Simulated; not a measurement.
# CsTlH4: from a guess to a relaxed structure, part 2 of 2

Where does this trial cell of CsTlH4 go when cell and atoms are let free?

DFT PBE, scalar-relativistic, plane waves, PAW.

## (4) Changing settings: mp_grid.grid [3, 3, 3], eigensolver.kind davidson

File input.yaml:

```yaml
crystal:
  lattice:
    - [0.0, 3.79223101, 3.79223101]
    - [3.79223101, 0.0, 3.79223101]
    - [3.79223101, 3.79223101, 0.0]
  atoms:
    - { symbol: Cs, position: [0.25, 0.25, 0.25] }
    - { symbol: Tl, position: [0.0, 0.0, 0.0] }
    - { symbol: H, position: [0.12391692, 0.62536103, 0.62536103] }
    - { symbol: H, position: [0.62536103, 0.12391692, 0.62536103] }
    - { symbol: H, position: [0.62536103, 0.62536103, 0.12391692] }
    - { symbol: H, position: [0.62536103, 0.62536103, 0.62536103] }
basis:
  ecutwfc: 420
kpoints:
  mp_grid: { grid: [3, 3, 3] }
hamiltonian:
  xc: pbe
scf:
  occupations: { method: gaussian, width: 0.1 }
  eigensolver: { kind: davidson }
output:
  forces: true
  eigenvalues: true
  stress: true
relax:
  adjacent_minimum: "off"
  f_tol: 0.01
  max_steps: 80
  cell: { stress_tol: 0.05 }
```

Started as:

```console
> dft run input.yaml --threads 1 --pin off --max-ram 2048MiB --backend cpu --events-out ev --progress --plain --runs-dir out
```

Log, shortened:

```text
Warning: RAYON_NUM_THREADS=1 ignored (pool sized by the plan → 1); use --threads N
[...]
Pseudopotentials: kind: paw
Pseudopotential: Cs, paw, valence charge 9, recommended cutoff 420 eV (normal), Cs.paw
Pseudopotential: Tl, paw, valence charge 13, recommended cutoff 420 eV (normal), Tl.paw
Pseudopotential: H, paw, valence charge 1, recommended cutoff 420 eV (normal), H.paw
Functional definition: PBE
[...]
Crystal: 6 atoms, lattice volume = 109.072 Å³
Basis set: ecut = 420 eV, 2109 PW (Γ), exchange–correlation on 72×72×72 points (8 copies of the dense FFT grid, shifted against one another)
Bands: 19, of which v1, the nominal top of the filled ones, is band 13 counted from 1 (12 counted from 0)
Symmetry: 24 space group operations
Space group: F-43m (ITA 216), of the structure as read, at distance tolerance 4.8e-5 Å
k-points: 4 of 27 (time reversal used)
[...]
--- Relaxed structure (6 steps of the walk, 6 accepted, 1 SCFs on fresh bases) ---
  F+E_penalty+E_count = -17171.89691087 eV   max|allowed force component| = 3.057e-3 eV/Å   (the final SCF, on the basis selected at the relaxed cell)
  cell:  # Å, volume = 115.1254 Å³
    - [-4.624773616713516e-33, 3.8611242657371636, 3.8611242657371636]
    - [3.8611242657371636, 2.464381807626883e-34, 3.8611242657371636]
    - [3.8611242657371636, 3.8611242657371636, 2.7973063848395906e-33]
  atoms:
    - { symbol: Cs, position: [0.25, 0.25, 0.25] }
    - { symbol: Tl, position: [8.991457055009827e-18, 1.0516261733665028e-17, 9.60137892647191e-18] }
    - { symbol: H, position: [-0.00416450831766102, 0.6680548361058872, 0.6680548361058873] }
    - { symbol: H, position: [0.6680548361058872, -0.00416450831766102, 0.6680548361058873] }
    - { symbol: H, position: [0.6680548361058872, 0.6680548361058872, -0.00416450831766102] }
    - { symbol: H, position: [0.6680548361058872, 0.6680548361058872, 0.6680548361058872] }
```

It took 12 s on 1 thread of Arm Neoverse V1, shared host; peak memory 0.33 GiB.

```tsv
run	ending	energy change	pressure (GPa)	gap (eV)	force (eV/Å)	cycles	time
step 3	converged	0	0.0	0.00	0.00	-	62 s
variant	converged	+24.6 meV/atom	0.0	0.00	0.01	-	12 s
```

Changing the k-point mesh and solver moves the energy by +24.6 meV/atom, and the final volume goes from 112.79 to 115.13 Å³. Sampling errors of the energy have no fixed sign. Of the settings changed, the mesh is the one that moves energies this far. Cost: 12 s against 62 s. These settings are too coarse to quote as the system's properties.

## (5) Results

This closing draws on all 2 parts. Changes of volume or cell count from the first structure of part 1.

| quantity | value |
| --- | --- |
| symmetry at the end (tolerance 0.05 Å) | space group F-43m (No. 216) |
| conventional cell | a = 7.670 Å, b = 7.670 Å, c = 7.670 Å, α = 90.00°, β = 90.00°, γ = 90.00° |
| volume | 18.80 Å³/atom |
| energy over the elements (uncorrected; H, N, O, F and Cl as molecules) | +1.06 eV/atom |
| gap on the mesh | none (metal) |

The space group F-43m (No. 216) is kept, and the volume per atom grows by 3.4 % from the first guess. With a positive formation energy it can't be a ground state. No finished test with a distortion of lower symmetry is shown, so the end may be a saddle point. The runs treat Tl without spin-orbit coupling.
